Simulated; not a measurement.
# La2SbI3: one candidate of a structure search, part 2 of 2

Where does this trial cell of La2SbI3 go when cell and atoms are let free?

DFT PBE, scalar-relativistic, plane waves, PAW.

## (4) Summary of results

This closing draws on all 2 parts. Changes of volume or cell count from the first structure of part 1.

```
                              quantity                                                                       value
symmetry at the end (tolerance 0.05 Å)                                                space group P6/mmm (No. 191)
                     conventional cell  a = 7.362 Å, b = 7.362 Å, c = 4.911 Å, α = 90.00°, β = 90.00°, γ = 120.00°
                                volume                                                               38.42 Å³/atom
              energy over the elements                                                               -0.73 eV/atom
                       gap on the mesh                                                                none (metal)
```

**Reading.** The space group P6/mmm (No. 191) is kept, and the volume per atom grows by 5.2 % from the first guess. A negative formation energy is needed for stability but isn't enough; other structures and compounds were not set against it here. No finished test with a distortion of lower symmetry is shown, so the end may be a saddle point. The runs treat I, La, Sb without spin-orbit coupling.

Wall time of the runs with 6 atoms in the input, where recorded: PBE single point, 10 s; PBE cell relaxation, 5.2 min. They ran on one thread of Arm Neoverse V2. Launch command: `dft run input.yaml --threads 1 --pin off --max-ram 2048MiB --backend cpu --events-out ev --progress --plain --runs-dir out`. This isn't a like-for-like benchmark. The hosts were shared, so the times are rough. The program was a development build.
